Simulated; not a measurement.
# TiTc: stress in a strained cell

TiTc is deformed so: zz strain of -2 %. What stress and forces result, by LAPW, PAW and all-electron datasets made for the crystal?

Program: an electronic-structure code. Level of theory: DFT PBEsol, scalar-relativistic. These are calculated values, not measurements.

### Step 1. The starting structure

Symmetry: Pm-3m, No. 221, cubic system. The conventional cell has a = 3.110 Å, b = 3.110 Å, c = 3.110 Å, α = 90.00°, β = 90.00°, γ = 90.00°. Around Ti (site symmetry m-3m) lie 8 Tc at 2.69 Å. Tc (site symmetry m-3m) is surrounded by 8 Ti at 2.69 Å.

Coordinates:

```
CELL_PARAMETERS angstrom
3.11000 0.00000 0.00000
0.00000 3.11000 0.00000
0.00000 0.00000 3.11000
ATOMIC_POSITIONS crystal
Ti 0.50000 0.50000 0.50000
Tc 0.00000 0.00000 0.00000
```

Atoms are numbered in the order of the input: Ti1, Tc2.

### Step 2. The deformed structure

Space group Pm-3m before, P4/mmm after.

### Step 3. Full-potential LAPW

input.yaml reads:

```yaml
crystal:
  lattice:
    - [3.11, 0.0, 0.0]
    - [0.0, 3.11, 0.0]
    - [0.0, 0.0, 3.0478]
  atoms:
    - { symbol: Ti, position: [0.5, 0.5, 0.5] }
    - { symbol: Tc, position: [0.0, 0.0, 0.0] }
kpoints:
  mp_grid: { grid: [12, 12, 12] }
  band_path:
    path:
      - [0.0, 0.0, 0.0]
      - [0.0, 0.5, 0.0]
      - [0.5, 0.5, 0.0]
      - [0.0, 0.0, 0.0]
      - [0.0, 0.0, 0.5]
      - [0.0, 0.5, 0.5]
      - [0.5, 0.5, 0.5]
      - [0.0, 0.0, 0.5]
      - [0.0, 0.5, 0.0]
    npoints: 5
scf:
  occupations: { method: fermi_dirac, width: 0.08 }
hamiltonian:
  xc: pbesol
  pseudopotentials: { kind: all_electron, lapw: { basis_error: 0.00025 } }
output:
  forces: true
  stress: true
  eigenvalues: true
```

The run is started by

```console
$ dft run input.yaml --threads 1 --pin off --max-ram 3072MiB --backend cpu --events-out ev --progress --plain --runs-dir out
```

The log of the run:

```text
LAPW: plane waves up to 8.910 Å⁻¹, error target 2.5e-4 eV per atom; small_component_spin mean_spin; Ti in spheres of 1.327 Å, 12 of its electrons in bands, Dirac shells []; Tc in spheres of 1.349 Å, 31 of its electrons in bands, Dirac shells []
Engine: dft
Pseudopotentials: kind: all_electron
Pseudopotential: Ti, LAPW, valence charge 12, Koelling and Harmon's equation, gaussian nucleus
Pseudopotential: Tc, LAPW, valence charge 31, Koelling and Harmon's equation, gaussian nucleus
Functional definition: PBEsol
  exchange = pbesol_x
  correlation = pbesol_c
Crystal: 2 atoms, lattice volume = 29.479 Å³
Basis set: ecut = 302.4778184112318 eV, 365 PW (Γ), exchange–correlation at level 2
Bands: 26, of which v1, the nominal top of the filled ones, is band 22 counted from 1 (21 counted from 0)
Symmetry: 16 space group operations
Space group: P4/mmm (ITA 123), of the structure as read, at distance tolerance 3.1e-5 Å
k-points: 196 of 1728
Non-local potential: Ti, projectors of the file, none
Non-local potential: Tc, projectors of the file, none
Initial density: superposition of atomic densities (chi_scale 0.1, normalization cell, long waves kept (reshape's long-wave potential 0.00 eV rms))
Initial wavefunctions: plane waves of lowest kinetic energy (no species holds an atomic orbital)
Functional: x = pbesol(κ = 0.804, μ = 0.12345679012345678), c = pbesol(β = 0.046)
iter 1 solved again at ethr=2.69e-3 eV; its pass at ethr=1.00e-1 eV (dr2=1.16e0 eV) is discarded
SCF iter   1: F=—  HF=-139775.217003 eV  |F-HF|=—  |Δ(HF+E_count)|=         —  Δρ=4.94e-2  dr2=1.16e0  ethr=2.69e-3  ⟨swp⟩=2.0  Hψ=32367  notcnv=0
preconditioner: auto → Kerker (q_TF=auto, 2.905 Å⁻¹)  [metal: Δε(μ)=0.011 eV  Ē_g=5.007 eV  σ=0.080 eV  W_gap=0.03  n_scr=18 (ndim 8)  ℏωp=22.7 eV  f_vac=0.000  D(μ)=1.84/eV (n_scr^D=18)]
SCF iter   2: F=—  HF=-139775.447959 eV  |F-HF|=—  |Δ(HF+E_count)|=   2.31e-1  Δρ=7.73e-2  dr2=3.04e0  ethr=2.69e-3  ⟨swp⟩=2.8  Hψ=16183  notcnv=0  recentre
SCF iter   3: F=—  HF=-139774.753959 eV  |F-HF|=—  |Δ(HF+E_count)|=   6.94e-1  Δρ=3.09e-2  dr2=4.69e-1  ethr=2.69e-3  ⟨swp⟩=2.1  Hψ=14912  notcnv=0
iter 4 solved again at ethr=3.46e-5 eV; its pass at ethr=1.09e-3 eV (dr2=1.49e-2 eV) is discarded
SCF iter   4: F=—  HF=-139774.609897 eV  |F-HF|=—  |Δ(HF+E_count)|=   1.44e-1  Δρ=7.04e-3  dr2=1.49e-2  ethr=3.46e-5  ⟨swp⟩=2.0  Hψ=25431  notcnv=0
SCF iter   5: F=—  HF=-139774.608369 eV  |F-HF|=—  |Δ(HF+E_count)|=         —  Δρ=2.27e-3  dr2=2.74e-3  ethr=3.46e-5  ⟨swp⟩=2.0  Hψ=15664  notcnv=0
the basis was enlarged: its passes take 1.5 MiB over the memory plan, 1 of 1 planned eigensolver slots
SCF iter   6: F=—  HF=-139774.608128 eV  |F-HF|=—  |Δ(HF+E_count)|=   2.41e-4  Δρ=1.02e-3  dr2=5.94e-4  ethr=6.37e-6  ⟨swp⟩=2.0  Hψ=15664  notcnv=0
SCF iter   7: F=—  HF=-139774.608020 eV  |F-HF|=—  |Δ(HF+E_count)|=   1.08e-4  Δρ=3.97e-4  dr2=5.66e-5  ethr=1.38e-6  ⟨swp⟩=2.0  Hψ=15664  notcnv=0
SCF iter   8: F=—  HF=-139774.607998 eV  |F-HF|=—  |Δ(HF+E_count)|=   2.19e-5  Δρ=1.06e-4  dr2=4.18e-6  ethr=1.32e-7  ⟨swp⟩=2.0  Hψ=15664  notcnv=0
SCF iter   9: F=—  HF=-139774.607998 eV  |F-HF|=—  |Δ(HF+E_count)|=   2.11e-7  Δρ=7.63e-5  dr2=3.20e-6  ethr=9.71e-9  ⟨swp⟩=2.0  Hψ=15664  notcnv=0
SCF iter  10: F=—  HF=-139774.607997 eV  |F-HF|=—  |Δ(HF+E_count)|=   5.70e-7  Δρ=1.70e-5  dr2=1.57e-7  ethr=7.45e-9  ⟨swp⟩=2.0  Hψ=15664  notcnv=0
SCF iter  11: F=-139774.607997 eV  HF=-139774.607997 eV  |F-HF|=4.07e-10  |Δ(HF+E_count)|=   3.19e-8  Δρ=1.81e-6  dr2=8.73e-10  ethr=3.64e-10  ⟨swp⟩=2.0  Hψ=15664  notcnv=0
SCF 1 converged in 11 iterations: F = -139774.607997 eV  dr2 = 8.73e-10
NSCF: frozen V_eff on 41 k-points
SCF converged after 11 iterations
Free energy (F): -139774.607997 eV
Harris-Foulkes:  -139774.607997 eV  (|F-HF|=4.07e-10)
Internal energy: -139774.574327 eV  (E = F + TS)
E sigma→0 (E₀):  -139774.591162 eV
Entropy (-TS):   -0.033670 eV (-16.835 meV/atom)
Fermi energy:    19.719286 eV
--- Per-component energies (eV) ---
  E_band       = -4713.269243
  E_kinetic    = 144420.924642
  E_xc         = -4566.540828
  E_electrostatic = -279628.958141  (all electrons and nuclei)
  E_smearing   = -0.033670  (= −TS)
  E_closure    = 0.000000  (closes the sum)
  E_atoms      = -139754.228260  (free atoms, spherical and without spin; not in F)
  Σ components = -139774.607997   (vs F -139774.607997, Δ=0.00e0)
  Basis errors (estimates in eV, not in F): energy 5.1e-5 per atom: plane waves 4.0e-5 (2.1e-5 summed), levels above the bands 1.3e-19, relativity 6.7e-9, radial functions 1.1e-5, core shells 3.2e-7; eigenvalues (radial functions only) 5.6e-7; not estimated: angular momenta, meshes, grids; target (lapw.basis_error) 2.5e-4; muffin-tin radii Ti 1.327 Å, Tc 1.349 Å
--- Forces (eV/Å), atoms counted from 1 ---
  atom   1  Ti    -0.00000000     0.00000000     0.00000000
  atom   2  Tc    -0.00000000     0.00000000     0.00000000
  max |Σ_I F_I| component: 4.34e-30 eV/Å
--- Stress (GPa, compression-positive) ---
       -5.706319       0.000000       0.000000
        0.000000      -5.706319       0.000000
        0.000000       0.000000      -1.006679
  P = ⅓ Tr σ = -4.1398 GPa (-41.398 kbar)
--- Band table (eV; the first three rows and the last of 196) ---
  k-point 0: bands = ["-388.3270", "-388.3263", "-388.3263", "-222.6738", "-222.6727", "-222.6364", "-222.6364", "-222.6342", "-46.2636", "-36.2605", "-18.3013", "-18.3013", "-18.2709", "-12.5243", "-12.5243", "-12.4999", "13.2366", "15.6193", "15.6646", "19.3399", "19.5340", "19.5340", "22.1919", "22.4215", "24.0532", "24.0532"]
  k-point 1: bands = ["-388.3270", "-388.3263", "-388.3263", "-222.6738", "-222.6727", "-222.6364", "-222.6364", "-222.6342", "-46.2622", "-36.2593", "-18.2985", "-18.2985", "-18.2858", "-12.5255", "-12.5255", "-12.5193", "13.3868", "15.6952", "15.7831", "19.3968", "19.5009", "19.5009", "22.2561", "22.2702", "23.7371", "23.7371"]
  k-point 2: bands = ["-388.3270", "-388.3263", "-388.3263", "-222.6738", "-222.6727", "-222.6364", "-222.6364", "-222.6342", "-46.2582", "-36.2561", "-18.3262", "-18.2909", "-18.2909", "-12.5722", "-12.5286", "-12.5286", "13.8190", "15.9190", "16.1138", "19.4166", "19.4166", "19.5635", "21.8443", "22.4378", "23.0360", "23.0360"]
  k-point 195: bands = ["-388.3270", "-388.3263", "-388.3263", "-222.6738", "-222.6727", "-222.6364", "-222.6364", "-222.6342", "-46.2119", "-36.2015", "-18.4586", "-18.4375", "-18.4375", "-12.7463", "-12.7275", "-12.7275", "17.2315", "17.2315", "17.3431", "19.0991", "19.0991", "19.2053", "21.9170", "22.0645", "23.3640", "23.4633"]
```

Run time: 75 s. Hardware: 1 thread of Arm Neoverse V2, shared host; peak memory 0.79 GiB.

In short: pressure -4.14 GPa; no gap.

### Step 4. PAW on the default files

input.yaml reads:

```yaml
crystal:
  lattice:
    - [3.11, 0.0, 0.0]
    - [0.0, 3.11, 0.0]
    - [0.0, 0.0, 3.0478]
  atoms:
    - { symbol: Ti, position: [0.5, 0.5, 0.5] }
    - { symbol: Tc, position: [0.0, 0.0, 0.0] }
kpoints:
  mp_grid: { grid: [12, 12, 12] }
scf:
  occupations: { method: fermi_dirac, width: 0.08 }
hamiltonian:
  xc: pbesol
  pseudopotentials: { kind: paw }
output:
  forces: true
  stress: true
  eigenvalues: true
  efg: { contact_densities: true }
```

The run is started by

```console
$ dft run input.yaml --threads 1 --pin off --max-ram 3072MiB --backend cpu --events-out ev --progress --plain --runs-dir out
```

The log of the run:

```text
Tc: output.efg is read without spin–orbit coupling, which moves field gradients at and beside such atoms by some per cent and up to a factor of two; PAW files take it under magnetization.noncollinear and magnetization.spin_orbit
[... 1 set-up line as earlier in the session ...]
Pseudopotentials: kind: paw
Pseudopotential: Ti, paw, valence charge 12, recommended cutoff 420 eV (normal)
Pseudopotential: Tc, paw, valence charge 15, recommended cutoff 500 eV (normal)
[... 3 set-up lines as earlier in the session ...]
Crystal: 2 atoms, lattice volume = 29.479 Å³
Basis set: ecut = 500 eV, 743 PW (Γ), exchange–correlation on 48×48×48 points (8 copies of the dense FFT grid, shifted against one another)
Bands: 18, of which v1, the nominal top of the filled ones, is band 14 counted from 1 (13 counted from 0)
[... 2 set-up lines as earlier in the session ...]
k-points: 196 of 1728
Non-local potential: Ti, projectors of the file, l = 0: 3, l = 1: 2, l = 2: 3, l = 3: 1
Non-local potential: Tc, projectors of the file, l = 0: 3, l = 1: 3, l = 2: 2, l = 3: 2
PAW form: soft (Blöchl's): semilocal exchange-correlation on the pseudo side does not see the compensation charge
PAW frozen core: Ti, regenerated for the run's functional, and the local potential with it (the file was generated under x = pbe(κ = 0.804, μ = 0.2195149727645171), c = pbe(β = 0.06672455060314922))
PAW frozen core: Tc, regenerated for the run's functional, and the local potential with it (the file was generated under x = pbe(κ = 0.804, μ = 0.2195149727645171), c = pbe(β = 0.06672455060314922))
PAW one-centre angular grid: Ti, 590 points (default); XC on 64 Gauss nodes
PAW one-centre angular grid: Tc, 590 points (default); XC on 64 Gauss nodes
[... 1 set-up line as earlier in the session ...]
Initial wavefunctions: pseudopotential atomic-orbital guess
[... 1 set-up line as earlier in the session ...]
SCF iter   1: F=—  HF=-7812.949208 eV  |F-HF|=—  |Δ(HF+E_count)|=         —  Δρ=6.61e-2  dr2=1.11e0  ethr=3.10e-3  ⟨swp⟩=4.8  Hψ=14101  notcnv=0
preconditioner: auto → none  [metal: Δε(μ)=0.027 eV  Ē_g=4.729 eV  σ=0.080 eV  W_gap=0.08  n_scr=6 (ndim 8)  ℏωp=22.7 eV  f_vac=0.000  D(μ)=1.33/eV (n_scr^D=10)  sad-step TF]
SCF iter   2: F=—  HF=-7812.655144 eV  |F-HF|=—  |Δ(HF+E_count)|=   2.94e-1  Δρ=3.33e-2  dr2=2.67e-1  ethr=3.10e-3  ⟨swp⟩=2.7  Hψ=6605  notcnv=0
SCF iter   3: F=—  HF=-7812.573000 eV  |F-HF|=—  |Δ(HF+E_count)|=   8.21e-2  Δρ=3.12e-3  dr2=1.35e-3  ethr=9.90e-4  ⟨swp⟩=3.0  Hψ=7010  notcnv=0
SCF iter   4: F=—  HF=-7812.573427 eV  |F-HF|=—  |Δ(HF+E_count)|=   4.26e-4  Δρ=4.00e-4  dr2=6.02e-5  ethr=5.02e-6  ⟨swp⟩=2.2  Hψ=5913  notcnv=0
SCF iter   5: F=—  HF=-7812.573413 eV  |F-HF|=—  |Δ(HF+E_count)|=   1.40e-5  Δρ=6.74e-5  dr2=1.41e-6  ethr=2.23e-7  ⟨swp⟩=2.0  Hψ=3906  notcnv=0
SCF iter   6: F=-7812.573412 eV  HF=-7812.573412 eV  |F-HF|=6.00e-10  |Δ(HF+E_count)|=   1.00e-7  Δρ=7.77e-6  dr2=7.03e-9  ethr=3.70e-10  ⟨swp⟩=5.2  Hψ=15426  notcnv=0
SCF 1 converged in 6 iterations: F = -7812.573412 eV  dr2 = 7.03e-9
SCF converged after 6 iterations
Free energy (F): -7812.573412 eV
Harris-Foulkes:  -7812.573412 eV  (|F-HF|=6.00e-10)
Internal energy: -7812.539728 eV  (E = F + TS)
E sigma→0 (E₀):  -7812.556570 eV
Entropy (-TS):   -0.033685 eV (-16.842 meV/atom)
Fermi energy:    18.338277 eV
--- Per-component energies (eV) ---
  E_band       = -194.067109
  E_kinetic    = 898.900712
  E_local      = -1955.079515  (includes V_loc(G=0)·N_el)
  E_nonlocal   = 296.543100
  E_hartree    = 637.411791
  E_xc         = -335.864611
  E_vxc        = -417.254037  (∫ρ·V_xc dr)
  E_paw        = -4241.831103  (= ΣΔE_a)
  E_vpaw       = -291.999438  (= ΣTr[D̂ρ^β])
  E_aug_tail   = 0.000082  (compensation charges beyond the density's cutoff)
  E_ewald      = -3112.986413
  E_core_change = 0.366229  (= ΣΔE_core)
  E_smearing   = -0.033685  (= −TS)
  E_closure    = -0.000000  (closes the sum)
  Σ components = -7812.573412   (vs F -7812.573412, Δ=0.00e0)
--- Forces (eV/Å), atoms counted from 1 ---
  atom   1  Ti     0.00000000     0.00000000     0.00000000
  atom   2  Tc    -0.00000000     0.00000000     0.00000000
  max |Σ_I F_I| component: 1.70e-29 eV/Å
--- Stress (GPa, compression-positive) ---
       -5.718672       0.000000       0.000000
        0.000000      -5.718672       0.000000
        0.000000       0.000000      -1.019051
  P = ⅓ Tr σ = -4.1521 GPa (-41.521 kbar)
--- PAW observables at the nuclei: V_zz in 10²¹ V/m², potentials from the cell's mean, atoms counted from 1 ---
  atom   1  Ti V_zz =    -0.182103   η = 0.0000   by run symmetry: allowed
            electrostatic potential = -2537.699536 V   contact ρ = 56646.150965 e/Å³
  atom   2  Tc V_zz =    -0.734434   η = 0.0000   by run symmetry: allowed
            electrostatic potential = -6581.349539 V   contact ρ = 681485.267125 e/Å³
--- Band table (eV; the first three rows and the last of 196) ---
  k-point 0: bands = ["-47.6443", "-37.6417", "-19.6803", "-19.6803", "-19.6499", "-13.9038", "-13.9038", "-13.8792", "11.8560", "14.2385", "14.2838", "17.9584", "18.1525", "18.1525", "20.8102", "21.0397", "22.6724", "22.6724"]
  k-point 1: bands = ["-47.6428", "-37.6406", "-19.6775", "-19.6775", "-19.6647", "-13.9049", "-13.9049", "-13.8987", "12.0063", "14.3143", "14.4022", "18.0153", "18.1194", "18.1194", "20.8744", "20.8885", "22.3563", "22.3563"]
  k-point 2: bands = ["-47.6388", "-37.6374", "-19.7052", "-19.6699", "-19.6699", "-13.9516", "-13.9081", "-13.9081", "12.4385", "14.5381", "14.7329", "18.0352", "18.0352", "18.1821", "20.4626", "21.0562", "21.6552", "21.6552"]
  k-point 195: bands = ["-47.5925", "-37.5828", "-19.8375", "-19.8163", "-19.8163", "-14.1257", "-14.1071", "-14.1071", "15.8505", "15.8505", "15.9621", "17.7185", "17.7185", "17.8247", "20.5354", "20.6829", "21.9830", "22.0824"]
```

Wall time 7.7 s (1 thread of Arm Neoverse V2, shared host); peak memory 0.41 GiB.

Read from it: pressure -4.15 GPa; no gap; Vzz Ti1 -0.18 (η = 0.00), Tc2 -0.73 (η = 0.00) (10²¹ V/m²).

[end of part 1 of 2]
